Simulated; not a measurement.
**C3H11AlO: a spread of methods and bases**

How do the results and run time of C3H11AlO respond when the settings are drawn wide?

The runs use an electronic-structure code, Gaussian basis; the settings change from run to run.

### Step 1. The relaxed structure

An earlier PBE0-D4 in a triple-zeta def2 set relaxation fixed the geometry.

SMILES `C[OH+][AlH-]([CH3])[CH3]`, 16 atoms, charge 0, spin multiplicity 1.

Atoms are counted from 1 here; the program's logs count them from 0.

Bond lengths: C1–O2 1.432 Å, C1–H6 1.091 Å, C1–H7 1.088 Å, C1–H8 1.090 Å, O2–Al3 2.006 Å, O2–H9 0.962 Å, Al3–C4 1.972 Å, Al3–C5 1.976 Å, Al3–H10 1.607 Å, C4–H11 1.097 Å, C4–H12 1.096 Å, C4–H13 1.095 Å, C5–H14 1.096 Å, C5–H15 1.096 Å, C5–H16 1.096 Å. Angles: O2–C1–H6 110.8°, O2–C1–H7 106.0°, O2–C1–H8 109.7°, H6–C1–H7 109.6°, H6–C1–H8 110.8°, H7–C1–H8 109.7°, C1–O2–Al3 119.9°, C1–O2–H9 111.0°, Al3–O2–H9 113.7°, O2–Al3–C4 98.0°, O2–Al3–C5 101.6°, O2–Al3–H10 96.8°, C4–Al3–C5 117.5°, C4–Al3–H10 119.5°, C5–Al3–H10 116.2°, Al3–C4–H11 113.0°, Al3–C4–H12 110.6°, Al3–C4–H13 112.7° and more.

As a file:

```xyz
16
charge 0, multiplicity 1
C     0.0149    2.2703    0.3132
O     0.0332    1.1660   -0.5978
Al    0.6250   -0.6429    0.0348
C     0.3468   -1.6270   -1.6513
C    -0.6454   -0.9817    1.5100
H    -0.8168    2.1819    1.0140
H     0.9568    2.2274    0.8565
H    -0.0467    3.2057   -0.2438
H    -0.7671    1.1468   -1.1315
H     2.1125   -0.2152    0.4652
H    -0.7002   -1.6305   -1.9776
H     0.6286   -2.6793   -1.5336
H     0.9497   -1.2325   -2.4756
H    -0.5482   -0.2701    2.3373
H    -0.4739   -1.9748    1.9410
H    -1.6921   -0.9671    1.1835
```

### Step 2. B3LYP/6-31G

This run has D4 dispersion.

Contents of in.yaml:

```yaml
crystal:
  periodic: [false, false, false]
  atoms:
    - {symbol: C, position_ang: [0.014908, 2.270348, 0.313208]}
    - {symbol: O, position_ang: [0.033210, 1.165991, -0.597773]}
    - {symbol: Al, position_ang: [0.624986, -0.642862, 0.034844]}
    - {symbol: C, position_ang: [0.346839, -1.626961, -1.651286]}
    - {symbol: C, position_ang: [-0.645434, -0.981682, 1.510000]}
    - {symbol: H, position_ang: [-0.816828, 2.181929, 1.014033]}
    - {symbol: H, position_ang: [0.956786, 2.227415, 0.856497]}
    - {symbol: H, position_ang: [-0.046691, 3.205745, -0.243848]}
    - {symbol: H, position_ang: [-0.767145, 1.146783, -1.131451]}
    - {symbol: H, position_ang: [2.112530, -0.215180, 0.465162]}
    - {symbol: H, position_ang: [-0.700197, -1.630509, -1.977571]}
    - {symbol: H, position_ang: [0.628590, -2.679315, -1.533567]}
    - {symbol: H, position_ang: [0.949696, -1.232505, -2.475584]}
    - {symbol: H, position_ang: [-0.548215, -0.270074, 2.337282]}
    - {symbol: H, position_ang: [-0.473885, -1.974848, 1.940997]}
    - {symbol: H, position_ang: [-1.692050, -0.967077, 1.183457]}
basis:
  gaussian: {orbitals: 6-31G}
hamiltonian: {xc: {name: B3LYP}, dispersion: d4}
```

Run with:

```bash
dft run in.yaml --threads 4 --pin off --events-out ev --progress --plain --max-ram 11315MiB
```

What it wrote:

```text
Functional definition: B3LYP
  name "B3LYP"
  cite "Stephens, Devlin, Chabalowski & Frisch, J. Phys. Chem. 98, 11623 (1994) doi:10.1021/j100096a001"
  cite "Becke, Phys. Rev. A 38, 3098 (1988) doi:10.1103/PhysRevA.38.3098"
  cite "Lee, Yang & Parr, Phys. Rev. B 37, 785 (1988) doi:10.1103/PhysRevB.37.785"
  cite "Vosko, Wilk & Nusair, Can. J. Phys. 58, 1200 (1980) doi:10.1139/p80-159"
  parameter a0 = 0.2
  parameter ax = 0.72
  parameter ac = 0.81
  exchange = (1 - a0 - ax)*slater_x + ax*b88_x + a0*exact_x
  correlation = (1 - ac)*vwn_rpa_c + ac*lyp_c
946 factors; integrals over basis functions are off by at most 2.1e-4 eV
mean field evaluation 1: about -11921.1385 eV, gradient 7.2e1 eV
mean field evaluation 2: about -11915.2853 eV, gradient 8.4e1 eV
mean field evaluation 4: about -11933.2245 eV, gradient 3.8e0 eV
mean field evaluation 8: about -11933.4832 eV, gradient 1.3e-1 eV
mean field evaluation 16: about -11933.4833 eV, gradient 9.0e-6 eV
mean field -11933.48328672 eV, -438.5474219813 hartree, gradient 9.0e-6 eV, S^2 0.000000; 0 other end points of the search recorded, 0 dependent functions left out
reference -11933.48355348 eV, -438.5474317846 hartree; 25, 25 occupied and 46, 46 virtual orbitals, 946 factors
Total energy: -11933.93593391 eV, -438.5640564590 hartree
```

It took 1.1 s on 4 threads of Arm Neoverse V1, shared host.

### Step 3. revPBE0/pcseg-2

Options: a grid of angular degree 11, a point charge of 1.00 e beside it, D4 dispersion.

in.yaml: that of step 2 with these lines changed.

```diff
@@ -20,3 +20,3 @@
 basis:
-  gaussian: {orbitals: 6-31G}
-hamiltonian: {xc: {name: B3LYP}, dispersion: d4}
+  gaussian: {orbitals: pcseg-2, final_grid: {core_spheres: 5, valence_spheres: 4, degree: 11}, point_charges: [{charge: 1.00, position_ang: [5.146, 0.366, 0.746]}]}
+hamiltonian: {xc: {name: revPBE0}, dispersion: d4}
```

Same command.

What it wrote, shortened:

```text
Functional definition: revPBE0
  name "revPBE0"
  cite "Zhang & Yang, Phys. Rev. Lett. 80, 890 (1998) doi:10.1103/PhysRevLett.80.890"
  cite "Adamo & Barone, J. Chem. Phys. 110, 6158 (1999) doi:10.1063/1.478522"
  cite "Perdew, Burke & Ernzerhof, Phys. Rev. Lett. 77, 3865 (1996) doi:10.1103/PhysRevLett.77.3865"
[...]
1480 factors; their error is unknown
[...]
mean field -11934.36854680 eV, -438.5799546894 hartree, gradient 3.0e-5 eV, S^2 0.000000; 0 other end points of the search recorded, 0 dependent functions left out
reference -11934.36859629 eV, -438.5799565082 hartree; 25, 25 occupied and 283, 283 virtual orbitals, 1480 factors
Total energy: -11935.00828425 eV, -438.6034646069 hartree
```

Run time: 2.4 s. Hardware: 4 threads of Arm Neoverse V1, shared host; peak memory 0.61 GiB.

### Step 4. wB97M-V/def2-SVPD

Options: finite nuclei, a point charge of -1.00 e beside it.

in.yaml: that of step 3 with these lines changed.

```diff
@@ -20,3 +20,3 @@
 basis:
-  gaussian: {orbitals: pcseg-2, final_grid: {core_spheres: 5, valence_spheres: 4, degree: 11}, point_charges: [{charge: 1.00, position_ang: [5.146, 0.366, 0.746]}]}
-hamiltonian: {xc: {name: revPBE0}, dispersion: d4}
+  gaussian: {orbitals: def2-SVPD, nuclear_model: gaussian, point_charges: [{charge: -1.00, position_ang: [4.802, -0.288, 0.421]}]}
+hamiltonian: {xc: {name: wB97M-V}}
```

The command is unchanged.

What it wrote, shortened:

```text
Functional definition: wB97M-V
  name "wB97M-V"
  cite "Mardirossian & Head-Gordon, J. Chem. Phys. 144, 214110 (2016) doi:10.1063/1.4952647"
  cite "Becke, J. Chem. Phys. 107, 8554 (1997) doi:10.1063/1.475007"
  cite "Vydrov & Van Voorhis, J. Chem. Phys. 133, 244103 (2010) doi:10.1063/1.3521275"
  # Of w^i u^j: cxij and so on, Table III.
[...]
  gx(w, u) = 1 - cx + cx01*u + cx10*w
  gss(w, u) = css00 + css04*u^4 + css10*w + css20*w^2 + css43*w^4*u^3
  gos(w, u) = cos00 + cos10*w + (cos20 + cos21*u)*w^2 + (cos60 + cos61*u)*w^6
[...]
      + integral(e_c_pw_mod_opposite_spin*gos(b97_w_opposite, b97_u_opposite)) + vv10(b, c)
1634 factors; their error is unknown
704 factors; integrals over basis functions are off by at most 2.5e-6 eV
[...]
mean field -11925.39442019 eV, -438.2501616195 hartree, gradient 1.6e-5 eV, S^2 0.000000; 0 other end points of the search recorded, 0 dependent functions left out
reference -11925.39449364 eV, -438.2501643187 hartree; 25, 25 occupied and 170, 170 virtual orbitals, 1634 factors
Total energy: -11925.39449364 eV, -438.2501643187 hartree
```

Run time: 10 s. Hardware: 4 threads of Arm Neoverse V1, shared host; peak memory 0.6 GiB.

### Step 5. r2SCANh/aug-pcseg-2

This run has relativity set to none.

in.yaml: that of step 4 with these lines changed.

```diff
@@ -20,3 +20,3 @@
 basis:
-  gaussian: {orbitals: def2-SVPD, nuclear_model: gaussian, point_charges: [{charge: -1.00, position_ang: [4.802, -0.288, 0.421]}]}
-hamiltonian: {xc: {name: wB97M-V}}
+  gaussian: {orbitals: aug-pcseg-2}
+hamiltonian: {xc: {name: r2SCANh}, pseudopotentials: {relativity: none}}
```

Launched as before.

What it wrote, shortened:

```text
Functional definition: r2SCANh
  name "r2SCANh"
  cite "Bursch, Neugebauer, Ehlert & Grimme, J. Chem. Phys. 156, 134105 (2022) doi:10.1063/5.0086040"
  cite "Furness, Kaplan, Ning, Perdew & Sun, J. Phys. Chem. Lett. 11, 8208 (2020) doi:10.1021/acs.jpclett.0c02405"
  cite "Furness, Kaplan, Ning, Perdew & Sun, J. Phys. Chem. Lett. 11, 9248 (2020) doi:10.1021/acs.jpclett.0c03077"
  parent r2scan
[...]
1798 factors; their error is unknown
[...]
mean field -11933.35484082 eV, -438.5427016816 hartree, gradient 1.1e-5 eV, S^2 0.000000; 0 other end points of the search recorded, 0 dependent functions left out
reference -11933.35486835 eV, -438.5427026933 hartree; 25, 25 occupied and 462, 462 virtual orbitals, 1798 factors
Total energy: -11933.35486835 eV, -438.5427026933 hartree
```

Run time: 17 s. Hardware: 4 threads of Arm Neoverse V1, shared host; peak memory 1.6 GiB.

### Step 6. SVWN5/def2-SVPD

Set apart from the defaults: atoms shaken by 0.03 Å, the search for lower states set to off.

Contents of in.yaml:

```yaml
crystal:
  periodic: [false, false, false]
  atoms:
    - {symbol: C, position_ang: [0.032989, 2.313100, 0.273380]}
    - {symbol: O, position_ang: [0.029380, 1.174744, -0.614798]}
    - {symbol: Al, position_ang: [0.658513, -0.643999, 0.007781]}
    - {symbol: C, position_ang: [0.366308, -1.625083, -1.651604]}
    - {symbol: C, position_ang: [-0.604541, -0.978636, 1.519691]}
    - {symbol: H, position_ang: [-0.814460, 2.167715, 1.030262]}
    - {symbol: H, position_ang: [0.916956, 2.278901, 0.839830]}
    - {symbol: H, position_ang: [-0.055116, 3.221718, -0.257132]}
    - {symbol: H, position_ang: [-0.761278, 1.181796, -1.076117]}
    - {symbol: H, position_ang: [2.099752, -0.224368, 0.429447]}
    - {symbol: H, position_ang: [-0.680304, -1.634649, -2.050485]}
    - {symbol: H, position_ang: [0.657289, -2.698831, -1.582975]}
    - {symbol: H, position_ang: [0.935751, -1.238364, -2.445449]}
    - {symbol: H, position_ang: [-0.535659, -0.278467, 2.366949]}
    - {symbol: H, position_ang: [-0.569522, -1.963607, 2.000561]}
    - {symbol: H, position_ang: [-1.738684, -0.952722, 1.194766]}
basis:
  gaussian: {orbitals: def2-SVPD}
hamiltonian: {xc: {name: SVWN5}}
scf: {lower_state_search: off}
output: {forces: true}
```

Launched as before.

What it wrote, shortened:

```text
Functional definition: SVWN5
  name "SVWN5"
  cite "Dirac, Proc. Camb. Phil. Soc. 26, 376 (1930) doi:10.1017/S0305004100016108"
  cite "Slater, Phys. Rev. 81, 385 (1951) doi:10.1103/PhysRev.81.385"
  cite "Vosko, Wilk & Nusair, Can. J. Phys. 58, 1200 (1980) doi:10.1139/p80-159"
[...]
1625 factors; their error is unknown
[...]
mean field -11853.73441906 eV, -435.6167051507 hartree, gradient 6.8e-7 eV, S^2 0.000000; 0 other end points of the search recorded, 0 dependent functions left out
[...]
reference -11853.73447801 eV, -435.6167073169 hartree; 25, 25 occupied and 170, 170 virtual orbitals, 1625 factors
Total energy: -11853.73447801 eV, -435.6167073169 hartree
Atom 0 at     0.032989     2.313100     0.273380 Å, force    -2.364819    -2.459828     0.726658 eV/Å
Atom 1 at     0.029380     1.174744    -0.614798 Å, force     3.125882     0.624855     2.159343 eV/Å
[...]
Atom 8 at    -0.761278     1.181796    -1.076117 Å, force    -3.072621    -0.239730    -1.990487 eV/Å
Atom 9 at     2.099752    -0.224368     0.429447 Å, force     0.669200     0.262638     0.141428 eV/Å
Atom 10 at    -0.680304    -1.634649    -2.050485 Å, force     0.087331    -0.001171     0.309450 eV/Å
Atom 11 at     0.657289    -2.698831    -1.582975 Å, force    -0.046070     0.095006     0.143116 eV/Å
Atom 12 at     0.935751    -1.238364    -2.445449 Å, force     1.381637     0.887848    -1.664709 eV/Å
Atom 13 at    -0.535659    -0.278467     2.366949 Å, force     0.100130     0.380320     0.203688 eV/Å
Atom 14 at    -0.569522    -1.963607     2.000561 Å, force     0.359535    -0.548751     0.069673 eV/Å
Atom 15 at    -1.738684    -0.952722     1.194766 Å, force     1.563444     0.161133     0.261977 eV/Å
Dipole moment:    -0.452068     0.829282    -0.159284 e Å
Checks for a lower state left out: stability, starts, cluster_reference, orbital_swaps, neighbouring_geometries, increment
```

Wall time 1.4 s (4 threads of Arm Neoverse V1, shared host).

Largest force 3.850 eV/Å, dipole 4.60 D.

(Part 1 of 2 ends here.)
